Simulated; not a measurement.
# The series with 81 electrons, Tl to Am¹⁴⁺, part 2 of 2

Aim: how levels and radii change as the nucleus grows at a fixed number of electrons, all in [Hg] 6p1.

The radial solver; Dirac Kohn-Sham, BLYP, spin-unpolarised, spherical densities, point nucleus; open shells fill j = l - 1/2 first. In the logs a row gives level, spin channel, occupation and eigenvalue; Etot, Ekin, Encl (electron-nucleus), Eh (Hartree) and Exc are energies, all in hartree; err is the last residual, it the number of iterations. The steps go on from the part before.

## (10) Ac⁸⁺

Settings of this run:

```text
Z 89
configuration [Hg] 6p1 7s0 5f0
relativity Dirac
functional b88,lyp
spin unpolarised
j_filling energy
nucleus point
c 137.035999084
```

Standard output:

```text
1s1/2   1   2.0000       -3932.07968998
2s1/2   1   2.0000        -727.97381820
2p1/2   1   2.0000        -701.19942627
2p3/2   1   4.0000        -581.67581460
3s1/2   1   2.0000        -184.11282131
3p1/2   1   2.0000        -171.98870520
3p3/2   1   4.0000        -144.69465678
3d3/2   1   4.0000        -125.31813248
3d5/2   1   6.0000        -119.69007565
4s1/2   1   2.0000         -48.34977875
4p1/2   1   2.0000         -42.95174583
4p3/2   1   4.0000         -35.95604687
4d3/2   1   4.0000         -27.30614733
4d5/2   1   6.0000         -26.00966020
4f5/2   1   6.0000         -14.67349669
4f7/2   1   8.0000         -14.34668408
5s1/2   1   2.0000         -13.05837589
5p1/2   1   2.0000         -11.02261947
5p3/2   1   4.0000          -9.43714108
5d3/2   1   4.0000          -6.45808967
5d5/2   1   6.0000          -6.22336985
6s1/2   1   2.0000          -4.63108314
6p1/2   1   1.0000          -3.97999328
6p3/2   1   0.0000          -3.62691134
7s1/2   1   0.0000          -2.39178536
5f5/2   1   0.0000          -3.15531505
5f7/2   1   0.0000          -3.12562708
Etot -25773.247009923412
Ekin 31091.843895463007
Encl -65810.54596053543
Eh 9394.17123314261
Exc -448.71617799360604
err 5.105490015925815e-09
it 14
```

It took 0.18 s on 1 thread of Arm Neoverse V2, shared host; peak memory 0.23 GiB.

6p1/2 is the highest filled level (-108.30 eV).

## (11) Th⁹⁺

Input: that of step 10 with these lines changed.

```diff
@@ -1,2 +1,2 @@
-Z 89
+Z 90
 configuration [Hg] 6p1 7s0 5f0
```

Standard output:

```text
1s1/2   1   2.0000       -4040.22281883
2s1/2   1   2.0000        -751.71984632
2p1/2   1   2.0000        -724.35205014
2p3/2   1   4.0000        -598.08411962
3s1/2   1   2.0000        -191.42841964
3p1/2   1   2.0000        -179.03303654
3p3/2   1   4.0000        -150.11008550
3d3/2   1   4.0000        -130.38427257
3d5/2   1   6.0000        -124.45242033
4s1/2   1   2.0000         -51.16904429
4p1/2   1   2.0000         -45.63060565
4p3/2   1   4.0000         -38.17130032
4d3/2   1   4.0000         -29.32091671
4d5/2   1   6.0000         -27.94160201
4f5/2   1   6.0000         -16.33204364
4f7/2   1   8.0000         -15.98003729
5s1/2   1   2.0000         -14.39057741
5p1/2   1   2.0000         -12.27683648
5p3/2   1   4.0000         -10.54750401
5d3/2   1   4.0000          -7.44097559
5d5/2   1   6.0000          -7.18046866
6s1/2   1   2.0000          -5.36376448
6p1/2   1   1.0000          -4.66255549
6p3/2   1   0.0000          -4.25349692
7s1/2   1   0.0000          -2.84024984
5f5/2   1   0.0000          -3.89562487
5f7/2   1   0.0000          -3.85884997
Etot -26519.7333279379
Ekin 32173.886812015575
Encl -67820.83026494522
Eh 9584.342395622272
Exc -457.13227063052403
err 4.51290650109162e-09
it 14
```

Wall time 0.18 s (1 thread of Arm Neoverse V2, shared host); peak memory 0.23 GiB.

6p1/2 is the highest filled level (-126.87 eV).

## (12) Pa¹⁰⁺

Input: that of step 11 with these lines changed.

```diff
@@ -1,2 +1,2 @@
-Z 90
+Z 91
 configuration [Hg] 6p1 7s0 5f0
```

Standard output:

```text
1s1/2   1   2.0000       -4150.60783491
2s1/2   1   2.0000        -776.09047174
2p1/2   1   2.0000        -748.11474849
2p3/2   1   4.0000        -614.76694177
3s1/2   1   2.0000        -198.96647629
3p1/2   1   2.0000        -186.29469548
3p3/2   1   4.0000        -155.65764899
3d3/2   1   4.0000        -135.58029967
3d5/2   1   6.0000        -129.33219016
4s1/2   1   2.0000         -54.09456980
4p1/2   1   2.0000         -48.41330757
4p3/2   1   4.0000         -40.46357269
4d3/2   1   4.0000         -31.41136006
4d5/2   1   6.0000         -29.94511977
4f5/2   1   6.0000         -18.06183865
4f7/2   1   8.0000         -17.68327183
5s1/2   1   2.0000         -15.78343613
5p1/2   1   2.0000         -13.59044123
5p3/2   1   4.0000         -11.70720226
5d3/2   1   4.0000          -8.47295830
5d5/2   1   6.0000          -8.18503487
6s1/2   1   2.0000          -6.13601031
6p1/2   1   1.0000          -5.38462116
6p3/2   1   0.0000          -4.91515254
7s1/2   1   0.0000          -3.31782702
5f5/2   1   0.0000          -4.69008899
5f7/2   1   0.0000          -4.64573175
Etot -27280.451743568985
Ekin 33290.43609961132
Encl -69879.87106335774
Eh 9774.594685636388
Exc -465.61146545894826
err 2.0869047932622687e-09
it 15
```

Wall time 0.19 s (1 thread of Arm Neoverse V2, shared host); peak memory 0.23 GiB.

The top filled level is 6p1/2, -146.52 eV.

## (13) U¹¹⁺

Input: that of step 12 with these lines changed.

```diff
@@ -1,2 +1,2 @@
-Z 91
+Z 92
 configuration [Hg] 6p1 7s0 5f0
```

Standard output:

```text
1s1/2   1   2.0000       -4263.29031766
2s1/2   1   2.0000        -801.10224888
2p1/2   1   2.0000        -772.50336716
2p3/2   1   4.0000        -631.72370188
3s1/2   1   2.0000        -206.73072379
3p1/2   1   2.0000        -193.77721314
3p3/2   1   4.0000        -161.33658107
3d3/2   1   4.0000        -140.90544830
3d5/2   1   6.0000        -134.32825873
4s1/2   1   2.0000         -57.12684397
4p1/2   1   2.0000         -51.30027382
4p3/2   1   4.0000         -42.83188401
4d3/2   1   4.0000         -33.57652281
4d5/2   1   6.0000         -32.01912231
4f5/2   1   6.0000         -19.86180784
4f7/2   1   8.0000         -19.45526680
5s1/2   1   2.0000         -17.23664858
5p1/2   1   2.0000         -14.96313220
5p3/2   1   4.0000         -12.91542380
5d3/2   1   4.0000          -9.55323573
5d5/2   1   6.0000          -9.23620608
6s1/2   1   2.0000          -6.94749529
6p1/2   1   1.0000          -6.14578597
6p3/2   1   0.0000          -5.61122094
7s1/2   1   0.0000          -3.82407626
5f5/2   1   0.0000          -5.53652758
5f7/2   1   0.0000          -5.48406783
Etot -28055.634254208944
Ekin 34443.05731568932
Encl -71989.56103872738
Eh 9965.027832718573
Exc -474.1583638894641
err 2.032813593876497e-09
it 15
```

Wall time 0.19 s (1 thread of Arm Neoverse V2, shared host); peak memory 0.23 GiB.

The top filled level is 6p1/2, -167.24 eV.

## (14) Np¹²⁺

Input: that of step 13 with these lines changed.

```diff
@@ -1,2 +1,2 @@
-Z 92
+Z 93
 configuration [Hg] 6p1 7s0 5f0
```

Standard output:

```text
1s1/2   1   2.0000       -4378.32913087
2s1/2   1   2.0000        -826.77289310
2p1/2   1   2.0000        -797.53486015
2p3/2   1   4.0000        -648.95396744
3s1/2   1   2.0000        -214.72532366
3p1/2   1   2.0000        -201.48453510
3p3/2   1   4.0000        -167.14628061
3d3/2   1   4.0000        -146.35911626
3d5/2   1   6.0000        -139.43965699
4s1/2   1   2.0000         -60.26661666
4p1/2   1   2.0000         -54.29218167
4p3/2   1   4.0000         -45.27543016
4d3/2   1   4.0000         -35.81562344
4d5/2   1   6.0000         -34.16268904
4f5/2   1   6.0000         -21.73104464
4f7/2   1   8.0000         -21.29506801
5s1/2   1   2.0000         -18.75010760
5p1/2   1   2.0000         -16.39479535
5p3/2   1   4.0000         -14.17151019
5d3/2   1   4.0000         -10.68115170
5d5/2   1   6.0000         -10.33326422
6s1/2   1   2.0000          -7.79801279
6p1/2   1   1.0000          -6.94577510
6p3/2   1   0.0000          -6.34116107
7s1/2   1   0.0000          -4.35866955
5f5/2   1   0.0000          -6.43326947
5f7/2   1   0.0000          -6.37216147
Etot -28845.52646043853
Ekin 35633.439405996825
Encl -74151.91879709721
Eh 10155.730543434316
Exc -482.77761277245656
err 2.138532435447588e-09
it 15
```

Run time: 0.19 s. Hardware: 1 thread of Arm Neoverse V2, shared host; peak memory 0.23 GiB.

The top filled level is 6p1/2, -189.00 eV.

## (15) Pu¹³⁺

Input: that of step 14 with these lines changed.

```diff
@@ -1,2 +1,2 @@
-Z 93
+Z 94
 configuration [Hg] 6p1 7s0 5f0
```

Standard output:

```text
1s1/2   1   2.0000       -4495.78663304
2s1/2   1   2.0000        -853.12132612
2p1/2   1   2.0000        -823.22733020
2p3/2   1   4.0000        -666.45741693
3s1/2   1   2.0000        -222.95485140
3p1/2   1   2.0000        -209.42100527
3p3/2   1   4.0000        -173.08627591
3d3/2   1   4.0000        -151.94082918
3d5/2   1   6.0000        -144.66553777
4s1/2   1   2.0000         -63.51486851
4p1/2   1   2.0000         -57.38993269
4p3/2   1   4.0000         -47.79354592
4d3/2   1   4.0000         -38.12801670
4d5/2   1   6.0000         -36.37503310
4f5/2   1   6.0000         -23.66877344
4f7/2   1   8.0000         -23.20185155
5s1/2   1   2.0000         -20.32386799
5p1/2   1   2.0000         -17.88547080
5p3/2   1   4.0000         -15.47492180
5d3/2   1   4.0000         -11.85616376
5d5/2   1   6.0000         -11.47560342
6s1/2   1   2.0000          -8.68745326
6p1/2   1   1.0000          -7.78441871
6p3/2   1   0.0000          -7.10452240
7s1/2   1   0.0000          -4.92136830
5f5/2   1   0.0000          -7.37899433
5f7/2   1   0.0000          -7.30866656
Etot -29650.38841601271
Ekin 36863.40720389237
Encl -76369.10494321858
Eh 10346.783289792413
Exc -491.47396647890895
err 1.1013058182407022e-09
it 15
```

Wall time 0.19 s (1 thread of Arm Neoverse V2, shared host); peak memory 0.23 GiB.

6p1/2 is the highest filled level (-211.82 eV).

## (16) Am¹⁴⁺

Input: that of step 15 with these lines changed.

```diff
@@ -1,2 +1,2 @@
-Z 94
+Z 95
 configuration [Hg] 6p1 7s0 5f0
```

Standard output:

```text
1s1/2   1   2.0000       -4615.72892201
2s1/2   1   2.0000        -880.16773902
2p1/2   1   2.0000        -849.60008624
2p3/2   1   4.0000        -684.23381317
3s1/2   1   2.0000        -231.42429289
3p1/2   1   2.0000        -217.59136096
3p3/2   1   4.0000        -179.15619839
3d3/2   1   4.0000        -157.65021439
3d5/2   1   6.0000        -150.00514968
4s1/2   1   2.0000         -66.87279087
4p1/2   1   2.0000         -60.59463218
4p3/2   1   4.0000         -50.38567769
4d3/2   1   4.0000         -40.51316655
4d5/2   1   6.0000         -38.65547430
4f5/2   1   6.0000         -25.67432293
4f7/2   1   8.0000         -25.17489716
5s1/2   1   2.0000         -21.95812231
5p1/2   1   2.0000         -19.43532949
5p3/2   1   4.0000         -16.82521271
5d3/2   1   4.0000         -13.07781968
5d5/2   1   6.0000         -12.66270657
6s1/2   1   2.0000          -9.61578890
6p1/2   1   1.0000          -8.66163448
6p3/2   1   0.0000          -7.90092639
7s1/2   1   0.0000          -5.51200706
5f5/2   1   0.0000          -8.37263377
5f7/2   1   0.0000          -8.29248896
Etot -30470.49560831366
Ekin 38134.9356044186
Encl -78643.43924927311
Eh 10538.260378001589
Exc -500.2523414607348
err 9.499716083387807e-10
it 15
```

Run time: 0.19 s. Hardware: 1 thread of Arm Neoverse V2, shared host; peak memory 0.23 GiB.

6p1/2 is the highest filled level (-235.70 eV).

## (17) All runs together

The summary covers parts 1 to 2.

```
  ion  E (hartree)  ε(5d3/2) (eV)  ε(5d5/2) (eV)  ε(6s1/2) (eV)  ε(6p1/2) (eV)  ε(6p3/2, empty) (eV)  <r>(6p1/2) (bohr)
   Tl  -20289.9523        -16.056        -13.863         -9.056         -2.814                -1.837              3.485
  Pb⁺  -20929.4528        -29.654        -27.064        -18.784        -10.928                -9.133              2.798
 Bi²⁺  -21581.7763        -45.538        -42.516        -30.259        -20.900               -18.248              2.454
 Po³⁺  -22247.0509        -63.309        -59.819        -43.172        -32.367               -28.786              2.222
 At⁴⁺  -22925.4226        -82.775        -78.783        -57.387        -45.171               -40.576              2.048
 Rn⁵⁺  -23617.0506        -103.82        -99.288        -72.824        -59.217               -53.519              1.909
 Fr⁶⁺  -24322.1065        -126.37        -121.26        -89.431        -74.447               -67.549              1.794
 Ra⁷⁺  -25040.7737        -150.35        -144.62        -107.17        -90.818               -82.619              1.696
 Ac⁸⁺  -25773.2470        -175.73        -169.35        -126.02        -108.30               -98.693              1.611
 Th⁹⁺  -26519.7333        -202.48        -195.39        -145.96        -126.87               -115.74              1.536
Pa¹⁰⁺  -27280.4517        -230.56        -222.73        -166.97        -146.52               -133.75              1.470
 U¹¹⁺  -28055.6343        -259.96        -251.33        -189.05        -167.24               -152.69              1.409
Np¹²⁺  -28845.5265        -290.65        -281.18        -212.19        -189.00               -172.55              1.355
Pu¹³⁺  -29650.3884        -322.62        -312.27        -236.40        -211.82               -193.32              1.305
Am¹⁴⁺  -30470.4956        -355.87        -344.57        -261.66        -235.70               -215.00              1.259
```

Between Tl and Am¹⁴⁺, 6p1/2 binds 83.7 times more strongly and its mean radius falls by a factor 2.77. The order of these tabulated levels, which need not hold every outer shell, does not change along the series. The configuration is held, so it need not be the ground state of every ion.
